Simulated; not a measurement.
# CH₂Ge (singlet): PBE, BLYP, r2SCAN, B97M-V, PBE0, B3LYP, wB97M-V, B2PLYP over vertical spin and charge gaps, def2-QZVPP

Aim: run CH₂Ge (singlet) with these functionals over vertical spin and charge gaps, and hold them against the top wave-function level at the same points.

Program: an electronic-structure code, Gaussian basis. Level of theory: def2-QZVPP, all electrons in the functionals, frozen cores in the correlation of double hybrids and RPA. These are calculated values, not measurements.

Plan: PBE, BLYP, r2SCAN, B97M-V, PBE0, B3LYP, wB97M-V, B2PLYP, at charge 0, singlet; charge 0, triplet; charge 1, doublet.

6 further runs of the same task are left out: 6 set aside as unsound or not needed.

**1. The system**

The geometry is a PBE0/def2-TZVP stationary point (not a proven minimum). No spin-orbit coupling is included. The filled d shell of Ge may be among the frozen orbitals whatever the setting's name suggests; the logs give the count.

4 atoms, charge 0, spin multiplicity 1.

Atoms are counted from 1 here; the program's logs count them from 0.

Bond lengths: Ge1–C2 1.786 Å, C2–H3 1.089 Å, C2–H4 1.089 Å. Angles: Ge1–C2–H3 123.1°, Ge1–C2–H4 123.1°, H3–C2–H4 113.7°.

Coordinates:

```
Ge    0.00000    0.00000    0.30297
C     0.00000    0.00000   -1.48340
H     0.00000   -0.91220   -2.07900
H     0.00000    0.91220   -2.07900
```

No dispersion term is added; B97M-V, wB97M-V hold VV10 nonlocal correlation. B3LYP takes the VWN-RPA correlation.

The geometry shown and the zero of energy belong to the point charge 0, singlet. The yardstick, RCCSD(T), and other wave-function levels (R restricted, U unrestricted, valence and pair active spaces) come from earlier runs.

**2. PBE, charge 0, singlet**

Input file in.yaml:

```yaml
crystal:
  periodic: [false, false, false]
  atoms:
    - {symbol: Ge, position_ang: [0.000000, 0.000000, 0.302970]}
    - {symbol: C, position_ang: [0.000000, 0.000000, -1.483402]}
    - {symbol: H, position_ang: [0.000000, -0.912198, -2.078999]}
    - {symbol: H, position_ang: [0.000000, 0.912198, -2.078999]}
basis:
  gaussian: {orbitals: "def2-QZVPP.json"}
magnetization: {spin_polarized: true, initial_magnetization: 0}
hamiltonian: {xc: {name: PBE}}
output: {orbitals: {seedname: orbitals}}
```

Launch:

```bash
$ dft run in.yaml --threads 2 --pin off --events-out ev --progress --plain --max-ram 24576MiB --backend cuda --devices 0, --max-vram 18GiB
```

The log of the run:

```text
Functional definition: PBE
  name "PBE"
  cite "Perdew, Burke & Ernzerhof, Phys. Rev. Lett. 77, 3865 (1996) doi:10.1103/PhysRevLett.77.3865"
  parent pbe
  parameter kappa = 0.804
  parameter beta = 0.06672455060314922
  exchange = pbe_x(kappa = kappa, mu = beta*pi^2/3)
  correlation = pbe_c(beta = beta)
800 factors; their error is unknown
mean field evaluation 1: about -57560.3903 eV, gradient 6.0e1 eV
mean field evaluation 2: about -57455.4847 eV, gradient 1.1e2 eV
mean field evaluation 4: about -57577.1193 eV, gradient 1.1e1 eV
mean field evaluation 8: about -57577.6329 eV, gradient 8.8e-2 eV
mean field evaluation 16: about -57577.6243 eV, gradient 1.5e-5 eV
mean field -57577.62434940 eV, -2115.9386673251 hartree, gradient 9.2e-6 eV, S^2 0.000000; 3 other end points of the search recorded, 0 dependent functions left out
reference -57577.62438332 eV, -2115.9386685716 hartree; 20, 20 occupied and 186, 186 virtual orbitals, 800 factors
Total energy: -57577.62438332 eV, -2115.9386685716 hartree
```

Run time: 4.8 s. Hardware: 1 × H100 (card shared with other runs) with 2 threads of AMD EPYC 7R13, shared host; peak host memory 0.81 GiB.

From the report: ⟨S²⟩ of the determinant 0.000 (pure singlet: 0.00).

**3. PBE, charge 0, triplet**

in.yaml, as its differences from that of step 2:

```diff
@@ -9,3 +9,3 @@
   gaussian: {orbitals: "def2-QZVPP.json"}
-magnetization: {spin_polarized: true, initial_magnetization: 0}
+magnetization: {spin_polarized: true, initial_magnetization: 2}
 hamiltonian: {xc: {name: PBE}}
```

The command is unchanged.

The log of the run:

```text
Functional definition: PBE
  name "PBE"
  cite "Perdew, Burke & Ernzerhof, Phys. Rev. Lett. 77, 3865 (1996) doi:10.1103/PhysRevLett.77.3865"
  parent pbe
  parameter kappa = 0.804
  parameter beta = 0.06672455060314922
  exchange = pbe_x(kappa = kappa, mu = beta*pi^2/3)
  correlation = pbe_c(beta = beta)
800 factors; their error is unknown
mean field evaluation 1: about -57557.8673 eV, gradient 6.0e1 eV
mean field evaluation 2: about -57459.0542 eV, gradient 1.2e2 eV
mean field evaluation 4: about -57574.1684 eV, gradient 1.7e1 eV
mean field evaluation 8: about -57575.8768 eV, gradient 1.5e-1 eV
mean field evaluation 16: about -57575.8676 eV, gradient 2.7e-4 eV
mean field evaluation 32: about -57575.1314 eV, gradient 6.3e-6 eV
mean field evaluation 64: about -57575.4038 eV, gradient 1.6e0 eV
mean field -57575.86762481 eV, -2115.8741088869 hartree, gradient 7.8e-6 eV, S^2 2.005458; 10 other end points of the search recorded, 0 dependent functions left out
reference -57575.86766145 eV, -2115.8741102336 hartree; 21, 19 occupied and 185, 187 virtual orbitals, 800 factors
Total energy: -57575.86766145 eV, -2115.8741102336 hartree
```

Run time: 7.5 s. Hardware: 1 × H100 (card shared with other runs) with 2 threads of AMD EPYC 7R13, shared host; peak host memory 0.81 GiB.

From the report: ⟨S²⟩ of the determinant 2.005 (pure triplet: 2.00).

From charge 0, singlet: +40.5 kcal/mol.

**4. PBE, charge 1, doublet**

in.yaml, as its differences from that of step 3:

```diff
@@ -9,3 +9,4 @@
   gaussian: {orbitals: "def2-QZVPP.json"}
-magnetization: {spin_polarized: true, initial_magnetization: 2}
+total_charge: 1
+magnetization: {spin_polarized: true, initial_magnetization: 1}
 hamiltonian: {xc: {name: PBE}}
```

Launched as before.

The log of the run:

```text
Functional definition: PBE
  name "PBE"
  cite "Perdew, Burke & Ernzerhof, Phys. Rev. Lett. 77, 3865 (1996) doi:10.1103/PhysRevLett.77.3865"
  parent pbe
  parameter kappa = 0.804
  parameter beta = 0.06672455060314922
  exchange = pbe_x(kappa = kappa, mu = beta*pi^2/3)
  correlation = pbe_c(beta = beta)
800 factors; their error is unknown
mean field evaluation 1: about -57534.2028 eV, gradient 8.2e1 eV
mean field evaluation 2: about -57372.1406 eV, gradient 1.4e2 eV
mean field evaluation 4: about -57567.7084 eV, gradient 2.0e1 eV
mean field evaluation 8: about -57569.0222 eV, gradient 4.5e-1 eV
mean field evaluation 16: about -57569.0140 eV, gradient 3.3e-5 eV
mean field evaluation 32: about -57567.7072 eV, gradient 2.6e-2 eV
mean field -57569.01395294 eV, -2115.6222410915 hartree, gradient 2.6e-5 eV, S^2 0.752960; 4 other end points of the search recorded, 0 dependent functions left out
reference -57569.01399037 eV, -2115.6222424669 hartree; 20, 19 occupied and 186, 187 virtual orbitals, 800 factors
Total energy: -57569.01399037 eV, -2115.6222424669 hartree
```

Run time: 6.5 s. Hardware: 1 × H100 (card shared with other runs) with 2 threads of AMD EPYC 7R13, shared host; peak host memory 0.8 GiB.

From the report: ⟨S²⟩ of the determinant 0.753 (pure doublet: 0.75).

From charge 0, singlet: +198.6 kcal/mol.

**5. BLYP, charge 0, singlet**

in.yaml, as its differences from that of step 4:

```diff
@@ -9,5 +9,3 @@
   gaussian: {orbitals: "def2-QZVPP.json"}
-total_charge: 1
-magnetization: {spin_polarized: true, initial_magnetization: 1}
-hamiltonian: {xc: {name: PBE}}
-output: {orbitals: {seedname: orbitals}}
+magnetization: {spin_polarized: true, initial_magnetization: 0}
+hamiltonian: {xc: {name: BLYP}}
```

Same command.

The log of the run:

```text
Functional definition: BLYP
  name "BLYP"
  cite "Becke, Phys. Rev. A 38, 3098 (1988) doi:10.1103/PhysRevA.38.3098"
  cite "Lee, Yang & Parr, Phys. Rev. B 37, 785 (1988) doi:10.1103/PhysRevB.37.785"
  parameter beta = 0.0042
  parameter a = 0.04918
  parameter b = 0.132
  parameter c = 0.2533
  parameter d = 0.349
  exchange = b88_x(beta = beta)
  correlation = lyp_c(a = a, b = b, c = c, d = d)
800 factors; their error is unknown
mean field evaluation 1: about -57570.3634 eV, gradient 6.3e1 eV
mean field evaluation 2: about -57460.6518 eV, gradient 1.1e2 eV
mean field evaluation 4: about -57588.4192 eV, gradient 1.1e1 eV
mean field evaluation 8: about -57589.0109 eV, gradient 1.2e-1 eV
mean field evaluation 16: about -57589.0024 eV, gradient 8.4e-5 eV
mean field -57589.00239650 eV, -2116.3568028434 hartree, gradient 6.9e-6 eV, S^2 0.000000; 3 other end points of the search recorded, 0 dependent functions left out
reference -57589.00266311 eV, -2116.3568126412 hartree; 20, 20 occupied and 186, 186 virtual orbitals, 800 factors
Total energy: -57589.00266311 eV, -2116.3568126412 hartree
```

It took 7 s on 1 × H100 (card shared with other runs) with 2 threads of AMD EPYC 7R13, shared host; peak host memory 0.8 GiB.

From the report: ⟨S²⟩ of the determinant 0.000 (pure singlet: 0.00).

**6. BLYP, charge 0, triplet**

in.yaml, as its differences from that of step 5:

```diff
@@ -9,3 +9,3 @@
   gaussian: {orbitals: "def2-QZVPP.json"}
-magnetization: {spin_polarized: true, initial_magnetization: 0}
+magnetization: {spin_polarized: true, initial_magnetization: 2}
 hamiltonian: {xc: {name: BLYP}}
```

Launched as before.

The log of the run, cut to the lines that bear on the results:

```text
Functional definition: BLYP
  name "BLYP"
  cite "Becke, Phys. Rev. A 38, 3098 (1988) doi:10.1103/PhysRevA.38.3098"
  cite "Lee, Yang & Parr, Phys. Rev. B 37, 785 (1988) doi:10.1103/PhysRevB.37.785"
[...]
800 factors; their error is unknown
[...]
mean field -57587.18157486 eV, -2116.2898888825 hartree, gradient 3.1e-5 eV, S^2 2.003985; 10 other end points of the search recorded, 0 dependent functions left out
reference -57587.18184247 eV, -2116.2898987171 hartree; 21, 19 occupied and 185, 187 virtual orbitals, 800 factors
Total energy: -57587.18184247 eV, -2116.2898987171 hartree
```

Run time: 7 s. Hardware: 1 × H100 (card shared with other runs) with 2 threads of AMD EPYC 7R13, shared host; peak host memory 0.8 GiB.

From the report: ⟨S²⟩ of the determinant 2.004 (pure triplet: 2.00).

From charge 0, singlet: +42.0 kcal/mol.

**7. BLYP, charge 1, doublet**

in.yaml, as its differences from that of step 6:

```diff
@@ -9,3 +9,4 @@
   gaussian: {orbitals: "def2-QZVPP.json"}
-magnetization: {spin_polarized: true, initial_magnetization: 2}
+total_charge: 1
+magnetization: {spin_polarized: true, initial_magnetization: 1}
 hamiltonian: {xc: {name: BLYP}}
```

Same command.

The log of the run:

```text
Functional definition: BLYP
  name "BLYP"
  cite "Becke, Phys. Rev. A 38, 3098 (1988) doi:10.1103/PhysRevA.38.3098"
  cite "Lee, Yang & Parr, Phys. Rev. B 37, 785 (1988) doi:10.1103/PhysRevB.37.785"
  parameter beta = 0.0042
  parameter a = 0.04918
  parameter b = 0.132
  parameter c = 0.2533
  parameter d = 0.349
  exchange = b88_x(beta = beta)
  correlation = lyp_c(a = a, b = b, c = c, d = d)
800 factors; their error is unknown
mean field evaluation 1: about -57543.6924 eV, gradient 8.6e1 eV
mean field evaluation 2: about -57376.8393 eV, gradient 1.5e2 eV
mean field evaluation 4: about -57579.1957 eV, gradient 2.1e1 eV
mean field evaluation 8: about -57580.5132 eV, gradient 4.4e-1 eV
mean field evaluation 16: about -57580.5048 eV, gradient 3.8e-5 eV
mean field evaluation 32: about -57579.1463 eV, gradient 2.1e-2 eV
mean field -57580.50484081 eV, -2116.0445234317 hartree, gradient 3.3e-5 eV, S^2 0.752287; 3 other end points of the search recorded, 0 dependent functions left out
reference -57580.50510863 eV, -2116.0445332738 hartree; 20, 19 occupied and 186, 187 virtual orbitals, 800 factors
Total energy: -57580.50510863 eV, -2116.0445332738 hartree
```

Wall time 4.9 s (1 × H100 (card shared with other runs) with 2 threads of AMD EPYC 7R13, shared host); peak host memory 0.79 GiB.

From the report: ⟨S²⟩ of the determinant 0.752 (pure doublet: 0.75).

From charge 0, singlet: +196.0 kcal/mol.

**8. r2SCAN, charge 0, singlet**

in.yaml, as its differences from that of step 7:

```diff
@@ -9,4 +9,3 @@
   gaussian: {orbitals: "def2-QZVPP.json"}
-total_charge: 1
-magnetization: {spin_polarized: true, initial_magnetization: 1}
-hamiltonian: {xc: {name: BLYP}}
+magnetization: {spin_polarized: true, initial_magnetization: 0}
+hamiltonian: {xc: {name: r2SCAN}}
```

Launched as before.

The log of the run:

```text
Functional definition: r2SCAN
  name "r2SCAN"
  cite "Furness, Kaplan, Ning, Perdew & Sun, J. Phys. Chem. Lett. 11, 8208 (2020) doi:10.1021/acs.jpclett.0c02405"
  cite "Furness, Kaplan, Ning, Perdew & Sun, J. Phys. Chem. Lett. 11, 9248 (2020) doi:10.1021/acs.jpclett.0c03077"
  parent r2scan
  parameter k0 = 0.174
  parameter k1 = 0.065
  parameter a1 = 4.9479
  exchange = r2scan_x(k0 = k0, k1 = k1, a1 = a1)
  correlation = r2scan_c
800 factors; their error is unknown
mean field evaluation 1: about -57572.2662 eV, gradient 5.4e1 eV
mean field evaluation 2: about -57483.8704 eV, gradient 1.1e2 eV
mean field evaluation 4: about -57586.2300 eV, gradient 9.1e0 eV
mean field evaluation 8: about -57586.4892 eV, gradient 5.2e-2 eV
mean field evaluation 16: about -57586.4840 eV, gradient 4.7e-6 eV
mean field -57586.48398696 eV, -2116.2642530001 hartree, gradient 5.5e-6 eV, S^2 0.000000; 3 other end points of the search recorded, 0 dependent functions left out
reference -57586.48400104 eV, -2116.2642535175 hartree; 20, 20 occupied and 186, 186 virtual orbitals, 800 factors
Total energy: -57586.48400104 eV, -2116.2642535175 hartree
```

It took 4.9 s on 1 × H100 (card shared with other runs) with 2 threads of AMD EPYC 7R13, shared host; peak host memory 0.82 GiB.

From the report: ⟨S²⟩ of the determinant 0.000 (pure singlet: 0.00).

**9. r2SCAN, charge 0, triplet**

in.yaml, as its differences from that of step 8:

```diff
@@ -9,3 +9,3 @@
   gaussian: {orbitals: "def2-QZVPP.json"}
-magnetization: {spin_polarized: true, initial_magnetization: 0}
+magnetization: {spin_polarized: true, initial_magnetization: 2}
 hamiltonian: {xc: {name: r2SCAN}}
```

Launched as before.

The log of the run, cut to the lines that bear on the results:

```text
Functional definition: r2SCAN
  name "r2SCAN"
  cite "Furness, Kaplan, Ning, Perdew & Sun, J. Phys. Chem. Lett. 11, 8208 (2020) doi:10.1021/acs.jpclett.0c02405"
  cite "Furness, Kaplan, Ning, Perdew & Sun, J. Phys. Chem. Lett. 11, 9248 (2020) doi:10.1021/acs.jpclett.0c03077"
  parent r2scan
[...]
800 factors; their error is unknown
[...]
mean field -57584.98549473 eV, -2116.2091844262 hartree, gradient 2.2e-5 eV, S^2 2.012059; 8 other end points of the search recorded, 0 dependent functions left out
reference -57584.98550972 eV, -2116.2091849773 hartree; 21, 19 occupied and 185, 187 virtual orbitals, 800 factors
Total energy: -57584.98550972 eV, -2116.2091849773 hartree
```

Wall time 6.5 s (1 × H100 (card shared with other runs) with 2 threads of AMD EPYC 7R13, shared host); peak host memory 0.83 GiB.

From the report: ⟨S²⟩ of the determinant 2.012 (pure triplet: 2.00).

From charge 0, singlet: +34.6 kcal/mol.

**10. r2SCAN, charge 1, doublet**

in.yaml, as its differences from that of step 9:

```diff
@@ -9,3 +9,4 @@
   gaussian: {orbitals: "def2-QZVPP.json"}
-magnetization: {spin_polarized: true, initial_magnetization: 2}
+total_charge: 1
+magnetization: {spin_polarized: true, initial_magnetization: 1}
 hamiltonian: {xc: {name: r2SCAN}}
```

The command is unchanged.

The log of the run, cut to the lines that bear on the results:

```text
Functional definition: r2SCAN
  name "r2SCAN"
  cite "Furness, Kaplan, Ning, Perdew & Sun, J. Phys. Chem. Lett. 11, 8208 (2020) doi:10.1021/acs.jpclett.0c02405"
  cite "Furness, Kaplan, Ning, Perdew & Sun, J. Phys. Chem. Lett. 11, 9248 (2020) doi:10.1021/acs.jpclett.0c03077"
  parent r2scan
[...]
800 factors; their error is unknown
[...]
mean field -57577.97314635 eV, -2115.9514853765 hartree, gradient 5.8e-5 eV, S^2 0.755629; 3 other end points of the search recorded, 0 dependent functions left out
reference -57577.97316068 eV, -2115.9514859029 hartree; 20, 19 occupied and 186, 187 virtual orbitals, 800 factors
Total energy: -57577.97316068 eV, -2115.9514859029 hartree
```

It took 6.5 s on 1 × H100 (card shared with other runs) with 2 threads of AMD EPYC 7R13, shared host; peak host memory 0.82 GiB.

From the report: ⟨S²⟩ of the determinant 0.756 (pure doublet: 0.75).

From charge 0, singlet: +196.3 kcal/mol.

**11. B97M-V, charge 0, singlet**

in.yaml, as its differences from that of step 10:

```diff
@@ -9,4 +9,3 @@
   gaussian: {orbitals: "def2-QZVPP.json"}
-total_charge: 1
-magnetization: {spin_polarized: true, initial_magnetization: 1}
-hamiltonian: {xc: {name: r2SCAN}}
+magnetization: {spin_polarized: true, initial_magnetization: 0}
+hamiltonian: {xc: {name: B97M-V}}
```

Launched as before.

The log of the run, cut to the lines that bear on the results:

```text
Functional definition: B97M-V
  name "B97M-V"
  cite "Mardirossian & Head-Gordon, J. Chem. Phys. 142, 074111 (2015) doi:10.1063/1.4907719"
  cite "Becke, J. Chem. Phys. 107, 8554 (1997) doi:10.1063/1.475007"
  cite "Vydrov & Van Voorhis, J. Chem. Phys. 133, 244103 (2010) doi:10.1063/1.3521275"
  # Of w^i u^j: cxij and so on, Table III.
[...]
  gx(w, u) = cx00 + cx01*u + cx02*u^2 + (cx10 + cx11*u)*w
  gss(w, u) = css00 + css02*u^2 + css10*w + (css32*w^3 + css42*w^4)*u^2
  gos(w, u) = cos00 + cos01*u + cos03*u^3 + cos10*w + cos32*w^3*u^2
[...]
      + integral(e_c_pw_mod_opposite_spin*gos(b97_w_opposite, b97_u_opposite)) + vv10(b, c)
800 factors; their error is unknown
[...]
mean field -57576.81998996 eV, -2115.9091076609 hartree, gradient 1.4e-5 eV, S^2 0.000000; 1 other end points of the search recorded, 0 dependent functions left out
reference -57576.82003932 eV, -2115.9091094747 hartree; 20, 20 occupied and 186, 186 virtual orbitals, 800 factors
Total energy: -57576.82003932 eV, -2115.9091094747 hartree
```

Run time: 5 s. Hardware: 1 × H100 (card shared with other runs) with 2 threads of AMD EPYC 7R13, shared host; peak host memory 0.87 GiB.

From the report: ⟨S²⟩ of the determinant 0.000 (pure singlet: 0.00).

**12. B97M-V, charge 0, triplet**

in.yaml, as its differences from that of step 11:

```diff
@@ -9,3 +9,3 @@
   gaussian: {orbitals: "def2-QZVPP.json"}
-magnetization: {spin_polarized: true, initial_magnetization: 0}
+magnetization: {spin_polarized: true, initial_magnetization: 2}
 hamiltonian: {xc: {name: B97M-V}}
```

The command is unchanged.

The log of the run, cut to the lines that bear on the results:

```text
Functional definition: B97M-V
  name "B97M-V"
  cite "Mardirossian & Head-Gordon, J. Chem. Phys. 142, 074111 (2015) doi:10.1063/1.4907719"
  cite "Becke, J. Chem. Phys. 107, 8554 (1997) doi:10.1063/1.475007"
  cite "Vydrov & Van Voorhis, J. Chem. Phys. 133, 244103 (2010) doi:10.1063/1.3521275"
  # Of w^i u^j: cxij and so on, Table III.
[...]
  gx(w, u) = cx00 + cx01*u + cx02*u^2 + (cx10 + cx11*u)*w
  gss(w, u) = css00 + css02*u^2 + css10*w + (css32*w^3 + css42*w^4)*u^2
  gos(w, u) = cos00 + cos01*u + cos03*u^3 + cos10*w + cos32*w^3*u^2
[...]
      + integral(e_c_pw_mod_opposite_spin*gos(b97_w_opposite, b97_u_opposite)) + vv10(b, c)
800 factors; their error is unknown
[...]
mean field -57575.18115982 eV, -2115.8488817641 hartree, gradient 2.3e-5 eV, S^2 2.008557; 11 other end points of the search recorded, 0 dependent functions left out
reference -57575.18121313 eV, -2115.8488837231 hartree; 21, 19 occupied and 185, 187 virtual orbitals, 800 factors
Total energy: -57575.18121313 eV, -2115.8488837231 hartree
```

It took 27 s on 1 × H100 (card shared with other runs) with 2 threads of AMD EPYC 7R13, shared host; peak host memory 0.89 GiB.

From the report: ⟨S²⟩ of the determinant 2.009 (pure triplet: 2.00).

From charge 0, singlet: +37.8 kcal/mol.

**13. B97M-V, charge 1, doublet**

in.yaml, as its differences from that of step 12:

```diff
@@ -9,3 +9,4 @@
   gaussian: {orbitals: "def2-QZVPP.json"}
-magnetization: {spin_polarized: true, initial_magnetization: 2}
+total_charge: 1
+magnetization: {spin_polarized: true, initial_magnetization: 1}
 hamiltonian: {xc: {name: B97M-V}}
```

Launched as before.

The log of the run, cut to the lines that bear on the results:

```text
Functional definition: B97M-V
  name "B97M-V"
  cite "Mardirossian & Head-Gordon, J. Chem. Phys. 142, 074111 (2015) doi:10.1063/1.4907719"
  cite "Becke, J. Chem. Phys. 107, 8554 (1997) doi:10.1063/1.475007"
  cite "Vydrov & Van Voorhis, J. Chem. Phys. 133, 244103 (2010) doi:10.1063/1.3521275"
  # Of w^i u^j: cxij and so on, Table III.
[...]
  gx(w, u) = cx00 + cx01*u + cx02*u^2 + (cx10 + cx11*u)*w
  gss(w, u) = css00 + css02*u^2 + css10*w + (css32*w^3 + css42*w^4)*u^2
  gos(w, u) = cos00 + cos01*u + cos03*u^3 + cos10*w + cos32*w^3*u^2
[...]
      + integral(e_c_pw_mod_opposite_spin*gos(b97_w_opposite, b97_u_opposite)) + vv10(b, c)
800 factors; their error is unknown
[...]
mean field -57568.36239032 eV, -2115.5982966066 hartree, gradient 6.2e-5 eV, S^2 0.754073; 3 other end points of the search recorded, 0 dependent functions left out
reference -57568.36244433 eV, -2115.5982985915 hartree; 20, 19 occupied and 186, 187 virtual orbitals, 800 factors
Total energy: -57568.36244433 eV, -2115.5982985915 hartree
```

Wall time 6 s (1 × H100 (card shared with other runs) with 2 threads of AMD EPYC 7R13, shared host); peak host memory 0.87 GiB.

From the report: ⟨S²⟩ of the determinant 0.754 (pure doublet: 0.75).

From charge 0, singlet: +195.0 kcal/mol.

**14. PBE0, charge 0, singlet**

in.yaml, as its differences from that of step 13:

```diff
@@ -9,4 +9,4 @@
   gaussian: {orbitals: "def2-QZVPP.json"}
-total_charge: 1
-magnetization: {spin_polarized: true, initial_magnetization: 1}
-hamiltonian: {xc: {name: B97M-V}}
+magnetization: {spin_polarized: true, initial_magnetization: 0}
+hamiltonian: {xc: {name: PBE0}}
+output: {orbitals: {seedname: orbitals}}
```

Launched as before.

The log of the run:

```text
Functional definition: PBE0
  name "PBE0"
  cite "Adamo & Barone, J. Chem. Phys. 110, 6158 (1999) doi:10.1063/1.478522"
  cite "Perdew, Burke & Ernzerhof, Phys. Rev. Lett. 77, 3865 (1996) doi:10.1103/PhysRevLett.77.3865"
  parent pbe
  parameter a = 0.25
  parameter kappa = 0.804
  parameter beta = 0.06672455060314922
  exchange = (1 - a)*pbe_x(kappa = kappa, mu = beta*pi^2/3) + a*exact_x
  correlation = pbe_c(beta = beta)
847 factors; their error is unknown
mean field evaluation 1: about -57566.9684 eV, gradient 4.9e1 eV
mean field evaluation 2: about -57513.9209 eV, gradient 9.4e1 eV
mean field evaluation 4: about -57578.7088 eV, gradient 5.9e0 eV
mean field evaluation 8: about -57578.8244 eV, gradient 4.3e-2 eV
mean field evaluation 16: about -57577.8331 eV, gradient 4.9e0 eV
mean field -57578.96795627 eV, -2115.9880439668 hartree, gradient 4.4e-5 eV, S^2 0.000000; 2 other end points of the search recorded, 0 dependent functions left out
reference -57578.96798187 eV, -2115.9880449075 hartree; 20, 20 occupied and 186, 186 virtual orbitals, 847 factors
Total energy: -57578.96798187 eV, -2115.9880449075 hartree
```

Run time: 8.5 s. Hardware: 1 × H100 (card shared with other runs) with 2 threads of AMD EPYC 7R13, shared host; peak host memory 0.81 GiB.

From the report: ⟨S²⟩ of the determinant 0.000 (pure singlet: 0.00).

(Part 1 of 2 ends here.)
